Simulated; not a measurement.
# InGaAs2: tests of the settings

This session on InGaAs2 sets out to test the length of the Broyden history.

Computed with an electronic-structure code (DFT PBEsol, scalar-relativistic, plane waves, PAW, unless a step's input says otherwise).

2 further runs of the same task are left out: 1 that didn't finish, 1 set aside as unsound or not needed. Runs told in other sessions of the task aren't counted.

## 1. The system as given

The structure is trigonal, space group R3m (No. 160). The conventional cell has a = 4.229 Å, b = 4.229 Å, c = 20.702 Å, α = 90.00°, β = 90.00°, γ = 120.00°. In (site symmetry 3m) has 4 As at 2.62 to 2.68 Å in its first shell of neighbours. Ga (site symmetry 3m) is surrounded by 4 As at 2.48 to 2.56 Å. Around As (site symmetry 3m) lie 1 Ga at 2.48 Å and 3 In at 2.62 Å. As (site symmetry 3m) has 3 Ga at 2.56 Å and 1 In at 2.68 Å in its first shell of neighbours.

Coordinates:

```cif
data_structure
_symmetry_space_group_name_H-M 'P 1'
_symmetry_Int_Tables_number 1
_cell_length_a 7.3197
_cell_length_b 7.3197
_cell_length_c 7.3197
_cell_angle_alpha 33.580
_cell_angle_beta 33.580
_cell_angle_gamma 33.580
_cell_volume 106.87
loop_
_atom_site_label
_atom_site_type_symbol
_atom_site_fract_x
_atom_site_fract_y
_atom_site_fract_z
_atom_site_occupancy
In1 In 0.62486 0.62486 0.62486 1
Ga1 Ga 0.12479 0.12479 0.12479 1
As1 As 0.00475 0.00475 0.00475 1
As2 As 0.49560 0.49560 0.49560 1
```

Source of the structure: the Materials Project (structure only). It is taken as it stands there.

## 2. The base run, which the others are set against

input.yaml reads:

```yaml
crystal:
  lattice:
    - [2.1144150349, 1.2207580896, 6.9005105933]
    - [-2.1144150349, 1.2207580896, 6.9005105933]
    - [0.0, -2.4415161791, 6.9005105933]
  atoms:
    - { symbol: In, position: [0.624858, 0.624858, 0.624858] }
    - { symbol: Ga, position: [0.124789, 0.124789, 0.124789] }
    - { symbol: As, position: [0.00475, 0.00475, 0.00475] }
    - { symbol: As, position: [0.495604, 0.495604, 0.495604] }
basis:
  ecutwfc: 420
kpoints:
  mp_grid: { grid: [12, 12, 12] }
hamiltonian:
  xc: pbesol
scf:
  occupations: { method: gaussian, width: 0.1 }
output:
  forces: true
  stress: true
  eigenvalues: true
  populations: true
```

Its results, from an earlier run: -4723.8813 eV/atom at zero smearing, pressure -2.68 GPa, largest force 0.042 eV/Å, no gap on the mesh, in 8 SCF cycles and 37 s.

## 3. Length of the Broyden history: 1

Changes to input.yaml since step 2:

```diff
@@ -18,2 +18,6 @@
   occupations: { method: gaussian, width: 0.1 }
+  mixing: { ndim: 1, algorithm: broyden }
+  max_iter: 120
+  lower_state_search: "off"
+  initial_density: { chi_scale: 0, normalization: atom }
 output:
@@ -22,2 +26 @@
   eigenvalues: true
-  populations: true
```

On the command line:

```bash
$ dft run input.yaml --threads 1 --pin off --max-ram 2560MiB --backend cpu --events-out ev --progress --plain --runs-dir out
```

What it wrote (excerpt; [...] marks lines left out):

```text
Warning: RAYON_NUM_THREADS=1 ignored (pool sized by the plan → 1); use --threads N
[...]
Pseudopotentials: kind: paw
Pseudopotential: In, paw, valence charge 13, recommended cutoff 420 eV (normal), In.paw
Pseudopotential: Ga, paw, valence charge 13, recommended cutoff 420 eV (normal), Ga.paw
Pseudopotential: As, paw, valence charge 15, recommended cutoff 420 eV (normal), As.paw
Functional definition: PBEsol
[...]
Crystal: 4 atoms, lattice volume = 106.869 Å³
Basis set: ecut = 420 eV, 2093 PW (Γ), FFT grids on a1−a3, a2−a3, a3, exchange–correlation on 60×60×100 points (8 copies of the dense FFT grid, shifted against one another)
Bands: 34, of which v1, the nominal top of the filled ones, is band 28 counted from 1 (27 counted from 0)
Symmetry: 6 space group operations
Space group: R3m (ITA 160), of the structure as read, at distance tolerance 4.7e-5 Å
k-points: 189 of 1728 (time reversal used)
[...]
SCF iter   1: F=—  HF=-18895.958006 eV  |F-HF|=—  |Δ(HF+E_count)|=         —  Δρ=3.17e-2  dr2=1.53e0  ethr=3.10e-3  ⟨swp⟩=5.9  Hψ=26351  notcnv=0
[...]
SCF iter  11: F=-18895.525315 eV  HF=-18895.525315 eV  |F-HF|=5.58e-8  |Δ(HF+E_count)|=   1.50e-7  Δρ=9.21e-6  dr2=6.10e-8  ethr=1.79e-10  ⟨swp⟩=8.9  Hψ=26819  notcnv=0
[...]
SCF converged after 11 iterations
Stability not checked: this state was not tested for a lower state beside it, because the mixer in use, unlike msr1, does not test its closes by its own steps (another_mixer; see scf.mixing.algorithm and scf.lower_state_search)
Free energy (F): -18895.525315 eV
[...]
E sigma→0 (E₀):  -18895.525167 eV
Entropy (-TS):   -0.000296 eV (-0.074 meV/atom)
Fermi energy:    7.174948 eV
[...]
--- Forces (eV/Å), atoms counted from 1 ---
  atom   1  In     0.00000000    -0.00000000    -0.02156373
  atom   2  Ga     0.00000000    -0.00000000    -0.00529367
  atom   3  As    -0.00000000     0.00000000     0.04159967
  atom   4  As    -0.00000000    -0.00000000    -0.01474303
[...]
--- Stress (GPa, compression-positive) ---
       -2.735886       0.000000       0.000000
        0.000000      -2.735886       0.000000
        0.000000       0.000000      -2.564252
  P = ⅓ Tr σ = -2.6787 GPa (-26.787 kbar)
--- Band table (eV; the first three rows and the last of 189) ---
[...]
```

It took 42 s on 1 thread of Intel Xeon 6975P-C (Granite Rapids), shared host; peak memory 0.73 GiB.

This run gives -4723.8813 eV/atom at zero smearing, pressure -2.68 GPa, largest force 0.042 eV/Å and no gap on the mesh.

## 4. Length of the Broyden history set to 2

Changes to input.yaml since step 3:

```diff
@@ -18,3 +18,3 @@
   occupations: { method: gaussian, width: 0.1 }
-  mixing: { ndim: 1, algorithm: broyden }
+  mixing: { ndim: 2, algorithm: broyden }
   max_iter: 120
```

On the command line:

```bash
$ dft run input.yaml --threads 1 --pin off --max-ram 2560MiB --backend cpu --events-out ev --progress --plain --runs-dir out
```

What it wrote (excerpt; [...] marks lines left out):

```text
Warning: RAYON_NUM_THREADS=1 ignored (pool sized by the plan → 1); use --threads N
[...]
Pseudopotentials: kind: paw
Pseudopotential: In, paw, valence charge 13, recommended cutoff 420 eV (normal), In.paw
Pseudopotential: Ga, paw, valence charge 13, recommended cutoff 420 eV (normal), Ga.paw
Pseudopotential: As, paw, valence charge 15, recommended cutoff 420 eV (normal), As.paw
Functional definition: PBEsol
[...]
Crystal: 4 atoms, lattice volume = 106.869 Å³
Basis set: ecut = 420 eV, 2093 PW (Γ), FFT grids on a1−a3, a2−a3, a3, exchange–correlation on 60×60×100 points (8 copies of the dense FFT grid, shifted against one another)
Bands: 34, of which v1, the nominal top of the filled ones, is band 28 counted from 1 (27 counted from 0)
Symmetry: 6 space group operations
Space group: R3m (ITA 160), of the structure as read, at distance tolerance 4.7e-5 Å
k-points: 189 of 1728 (time reversal used)
[...]
SCF converged after 11 iterations
Stability not checked: this state was not tested for a lower state beside it, because the mixer in use, unlike msr1, does not test its closes by its own steps (another_mixer; see scf.mixing.algorithm and scf.lower_state_search)
Free energy (F): -18895.525315 eV
[...]
E sigma→0 (E₀):  -18895.525167 eV
Entropy (-TS):   -0.000296 eV (-0.074 meV/atom)
Fermi energy:    7.174987 eV
[...]
--- Forces (eV/Å), atoms counted from 1 ---
  atom   1  In     0.00000000    -0.00000000    -0.02155666
  atom   2  Ga     0.00000000    -0.00000000    -0.00530223
  atom   3  As     0.00000000     0.00000000     0.04159708
  atom   4  As     0.00000000    -0.00000000    -0.01473805
[...]
--- Stress (GPa, compression-positive) ---
       -2.735985       0.000000       0.000000
        0.000000      -2.735985       0.000000
        0.000000       0.000000      -2.564352
  P = ⅓ Tr σ = -2.6788 GPa (-26.788 kbar)
--- Band table (eV; the first three rows and the last of 189) ---
[...]
```

It took 40 s on 1 thread of Intel Xeon 6975P-C (Granite Rapids), shared host; peak memory 0.75 GiB.

This run gives -4723.8813 eV/atom at zero smearing, pressure -2.68 GPa, largest force 0.042 eV/Å and no gap on the mesh.

## 5. Length of the Broyden history set to 3

Changes to input.yaml since step 4:

```diff
@@ -18,3 +18,3 @@
   occupations: { method: gaussian, width: 0.1 }
-  mixing: { ndim: 2, algorithm: broyden }
+  mixing: { ndim: 3, algorithm: broyden }
   max_iter: 120
```

On the command line:

```bash
$ dft run input.yaml --threads 1 --pin off --max-ram 2560MiB --backend cpu --events-out ev --progress --plain --runs-dir out
```

What it wrote (excerpt; [...] marks lines left out):

```text
Warning: RAYON_NUM_THREADS=1 ignored (pool sized by the plan → 1); use --threads N
[...]
Pseudopotentials: kind: paw
Pseudopotential: In, paw, valence charge 13, recommended cutoff 420 eV (normal), In.paw
Pseudopotential: Ga, paw, valence charge 13, recommended cutoff 420 eV (normal), Ga.paw
Pseudopotential: As, paw, valence charge 15, recommended cutoff 420 eV (normal), As.paw
Functional definition: PBEsol
[...]
Crystal: 4 atoms, lattice volume = 106.869 Å³
Basis set: ecut = 420 eV, 2093 PW (Γ), FFT grids on a1−a3, a2−a3, a3, exchange–correlation on 60×60×100 points (8 copies of the dense FFT grid, shifted against one another)
Bands: 34, of which v1, the nominal top of the filled ones, is band 28 counted from 1 (27 counted from 0)
Symmetry: 6 space group operations
Space group: R3m (ITA 160), of the structure as read, at distance tolerance 4.7e-5 Å
k-points: 189 of 1728 (time reversal used)
[...]
SCF converged after 10 iterations
Stability not checked: this state was not tested for a lower state beside it, because the mixer in use, unlike msr1, does not test its closes by its own steps (another_mixer; see scf.mixing.algorithm and scf.lower_state_search)
Free energy (F): -18895.525315 eV
[...]
E sigma→0 (E₀):  -18895.525167 eV
Entropy (-TS):   -0.000296 eV (-0.074 meV/atom)
Fermi energy:    7.174961 eV
[...]
--- Forces (eV/Å), atoms counted from 1 ---
  atom   1  In     0.00000000    -0.00000000    -0.02154340
  atom   2  Ga     0.00000000    -0.00000000    -0.00531751
  atom   3  As     0.00000000     0.00000000     0.04160734
  atom   4  As     0.00000000    -0.00000000    -0.01474170
[...]
--- Stress (GPa, compression-positive) ---
       -2.735931       0.000000       0.000000
        0.000000      -2.735931       0.000000
        0.000000       0.000000      -2.564299
  P = ⅓ Tr σ = -2.6787 GPa (-26.787 kbar)
--- Band table (eV; the first three rows and the last of 189) ---
[...]
```

Run time: 39 s. Hardware: 1 thread of Intel Xeon 6975P-C (Granite Rapids), shared host; peak memory 0.75 GiB.

Read-out: -4723.8813 eV/atom at zero smearing, pressure -2.68 GPa, largest force 0.042 eV/Å and no gap on the mesh.

## 6. Length of the Broyden history: 8

Changes to input.yaml since step 5:

```diff
@@ -18,3 +18,3 @@
   occupations: { method: gaussian, width: 0.1 }
-  mixing: { ndim: 3, algorithm: broyden }
+  mixing: { ndim: 8, algorithm: broyden }
   max_iter: 120
```

On the command line:

```bash
$ dft run input.yaml --threads 1 --pin off --max-ram 2560MiB --backend cpu --events-out ev --progress --plain --runs-dir out
```

What it wrote (excerpt; [...] marks lines left out):

```text
Warning: RAYON_NUM_THREADS=1 ignored (pool sized by the plan → 1); use --threads N
[...]
Pseudopotentials: kind: paw
Pseudopotential: In, paw, valence charge 13, recommended cutoff 420 eV (normal), In.paw
Pseudopotential: Ga, paw, valence charge 13, recommended cutoff 420 eV (normal), Ga.paw
Pseudopotential: As, paw, valence charge 15, recommended cutoff 420 eV (normal), As.paw
Functional definition: PBEsol
[...]
Crystal: 4 atoms, lattice volume = 106.869 Å³
Basis set: ecut = 420 eV, 2093 PW (Γ), FFT grids on a1−a3, a2−a3, a3, exchange–correlation on 60×60×100 points (8 copies of the dense FFT grid, shifted against one another)
Bands: 34, of which v1, the nominal top of the filled ones, is band 28 counted from 1 (27 counted from 0)
Symmetry: 6 space group operations
Space group: R3m (ITA 160), of the structure as read, at distance tolerance 4.7e-5 Å
k-points: 189 of 1728 (time reversal used)
[...]
SCF converged after 9 iterations
Stability not checked: this state was not tested for a lower state beside it, because the mixer in use, unlike msr1, does not test its closes by its own steps (another_mixer; see scf.mixing.algorithm and scf.lower_state_search)
Free energy (F): -18895.525315 eV
[...]
E sigma→0 (E₀):  -18895.525167 eV
Entropy (-TS):   -0.000296 eV (-0.074 meV/atom)
Fermi energy:    7.174903 eV
[...]
--- Forces (eV/Å), atoms counted from 1 ---
  atom   1  In     0.00000000    -0.00000000    -0.02156811
  atom   2  Ga     0.00000000    -0.00000000    -0.00529654
  atom   3  As     0.00000000     0.00000000     0.04157885
  atom   4  As     0.00000000    -0.00000000    -0.01472309
[...]
--- Stress (GPa, compression-positive) ---
       -2.735893       0.000000       0.000000
        0.000000      -2.735893       0.000000
        0.000000       0.000000      -2.564290
  P = ⅓ Tr σ = -2.6787 GPa (-26.787 kbar)
--- Band table (eV; the first three rows and the last of 189) ---
[...]
```

It took 38 s on 1 thread of Intel Xeon 6975P-C (Granite Rapids), shared host; peak memory 0.75 GiB.

This run gives -4723.8813 eV/atom at zero smearing, pressure -2.68 GPa, largest force 0.042 eV/Å and no gap on the mesh.

## 7. Summary: the length of the Broyden history

All start from plain superposed atomic densities. The mixer is switched to Broyden's for this series.

```
length of the Broyden history  converged  SCF cycles  energy above the lowest (meV/atom)  CPU time
                            1        yes          11                                0.00      42 s
                            2        yes          11                                0.00      40 s
                            3        yes          10                                0.00      39 s
                            8        yes           9                                0.00      38 s
```

CPU times come from a shared host, so they are rough.

Residual dr2 (eV) at cycles 1, 3, 5 and 9:

```
length of the Broyden history        1        3        5        9
                            1  1.5e+00  3.7e-02  1.3e-03  1.5e-06
                            2  1.5e+00  3.7e-02  1.1e-03  6.9e-07
                            3  1.5e+00  3.7e-02  1.0e-03  5.8e-07
                            8  1.5e+00  3.7e-02  1.0e-03  8.8e-08
```

## 8. Summary of results

| quantity | value |
| --- | --- |
| fewest cycles, length of the Broyden history | 9 with 8 |

**Reading.** For the length of the Broyden history, the fewest cycles, 9, come with 8; the most, 11, with 1 and 2. The converged energies agree, as they must where the state is the same.
